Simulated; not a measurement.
# Ti (P6/mmm): all-electron LAPW single point from a Python script

The task is an all-electron LAPW single point, for Ti (P6/mmm).

Program: an electronic-structure code, driven from Python. Level of theory: DFT LDA, all-electron LAPW. These are calculated values, not measurements.

### 1 The system

Symmetry: P6/mmm, No. 191, hexagonal system. The conventional cell has a = 4.600 Å, b = 4.600 Å, c = 2.820 Å, α = 90.00°, β = 90.00°, γ = 120.00°. Ti (site symmetry 6/mmm) is surrounded by 14 Ti at 2.82 to 3.01 Å. Ti (site symmetry -6m2) has 11 Ti at 2.66 to 3.01 Å as nearest neighbours.

ti.extxyz, read by the script:

```xyz
3
Lattice="4.6 0.0 0.0 -2.3 3.98371686 0.0 0.0 0.0 2.82" Properties=species:S:1:pos:R:3 pbc="T T T"
Ti    0.00000000    0.00000000    0.00000000
Ti   -0.00000000    2.65581124    1.41000000
Ti    2.30000000    1.32790562    1.41000000
```

### 2 The code

Input file lapw.py:

```python
"""All-electron LAPW single point of Ti."""

from dataclasses import dataclass
import sys

import dft
from pymatgen.core import Structure
from pymatgen.symmetry.analyzer import SpacegroupAnalyzer


@dataclass
class Options:
    occupations: str = "Fermi-Dirac"
    n_empty: int = 6
    mesh: tuple[int, ...] = (7, 7, 10)


settings = Options()

xtal = dft.Crystal.from_extxyz("ti.extxyz")

calc = (
    xtal.calculation()
    .mixing("msr1")
    .occupations(settings.occupations)
    .scf(extra_bands=settings.n_empty)
    .functional(dft.Functional.LDA)
    .kpoints(*settings.mesh)
    .pseudopotentials("all_electron", lapw=True)
)
try:
    result = calc.run()
except dft.NonConvergedError as error:
    sys.exit(f"no convergence: {error}")
except dft.RefusalError as error:
    sys.exit(f"input refused: {error}")
summary = result.report

energy = summary["free_energy_ev"]
print("Ti: {:.6f} eV = {:.6f} Ry = {:.6f} Ha".format(energy, energy / 13.605693, energy / 27.211386))
print("Fermi level {:.4f} eV, {} k-points, {} symmetry operations".format(summary["fermi_energy_ev"], summary["n_kpoints"], summary["n_symmetry_ops"]))

print(calc.to_python())

final = Structure(result.lattice.cell_ang, [s.symbol for s in result.lattice.sites], [s.position_frac for s in result.lattice.sites])
analyser = SpacegroupAnalyzer(final, symprec=0.01)
standard = analyser.get_conventional_standard_structure()
print(analyser.get_crystal_system(), analyser.get_space_group_symbol(), len(standard), "atoms in the conventional cell")
print("a b c (A):", [round(x, 4) for x in standard.lattice.abc], " angles:", [round(x, 2) for x in standard.lattice.angles])
print(f"mass density {float(final.density):.3f} g/cm^3")

errors = summary["lapw_basis_errors"]
print(f"estimated basis error {1000 * errors['total_ev_per_atom']:.3f} meV/atom, target {1000 * errors['basis_error_target_ev_per_atom']:.3f}")
for sphere in errors["spheres"]:
    print(f"  {sphere['species']:2s} muffin-tin radius {sphere['muffin_tin_radius_ang']:.3f} A, core shells {sphere['core_shells']}")
```

### 3 The calls as engine input

The engine receives this input:

```yaml
crystal:
  lattice:
    - [4.6, 0.0, 0.0]
    - [-2.3, 3.98371686, 0.0]
    - [0.0, 0.0, 2.82]
  atoms:
    - { symbol: Ti, position: [0.0, 0.0, 0.0] }
    - { symbol: Ti, position: [0.3333333333333333, 0.6666666666666666, 0.5] }
    - { symbol: Ti, position: [0.6666666666666666, 0.3333333333333333, 0.5] }
kpoints:
  mp_grid:
    grid: [7, 7, 10]
hamiltonian:
  xc: lda
  pseudopotentials:
    kind: all_electron
    lapw: {}
scf:
  n_extra_bands: 6
  mixing:
    algorithm: msr1
  occupations:
    method: fermi_dirac
```

### 4 The run

On the command line:

```sh
$ python lapw.py
```

Standard output:

```text
Ti: -69552.189159 eV = -5111.991661 Ry = -2555.995831 Ha
Fermi level 13.4658 eV, 48 k-points, 24 symmetry operations
(
    az.Lattice.of(((4.6, 0.0, 0.0), (-2.3, 3.98371686, 0.0), (0.0, 0.0, 2.82)))
    .atom("Ti", (0.0, 0.0, 0.0))
    .atom("Ti", (0.3333333333333333, 0.6666666666666666, 0.5))
    .atom("Ti", (0.6666666666666666, 0.3333333333333333, 0.5))
    .calculation()
    .kpoints(7, 7, 10)
    .functional("lda")
    .pseudopotentials(kind="all_electron", lapw=True)
    .scf(extra_bands=6)
    .mixing(algorithm="msr1")
    .occupations(method="fermi_dirac")
)

hexagonal P6/mmm 3 atoms in the conventional cell
a b c (A): [4.6, 4.6, 2.82]  angles: [90.0, 90.0, 120.0]
mass density 4.614 g/cm^3
estimated basis error 0.051 meV/atom, target 0.250
  Ti muffin-tin radius 1.328 A, core shells 3
```

Run time: 12 s. Hardware: 1 thread of Intel Xeon 6975P-C (Granite Rapids), shared host; peak memory 0.51 GiB.

Lines on the test bed's own set-up are left out of the output.

### 5 The run's own record

From the engine's report, whether the script printed it or not:

```
                                                                  item         value
                                                     SCF cycles in all            10
                                                       k-points solved            48
                                                           plane waves           619
                                                                 bands            24
                                                     valence electrons            36
                                                      free energy (eV)  -69552.18916
                                                      Fermi level (eV)        13.466
lowest empty less highest filled level on the mesh, by band count (eV)        -0.231
```

### 6 Results

```
       quantity                                 value
    free energy  -69552.1892 eV (-23184.0631 eV/atom)
gap on the mesh                                  none
```

What this shows: Filled and empty levels meet on the mesh: no gap at this level. Caveats:
- No spin polarisation was allowed.
- The mesh is modest for a metal, so energies can be off by several to tens of meV an atom and pressures by half a GPa or more; differences at equal mesh fare better.
- Only differences from the Fermi energy are physical; the zero of the scale is a convention.
- This isn't the structure that Ti takes at ambient conditions.
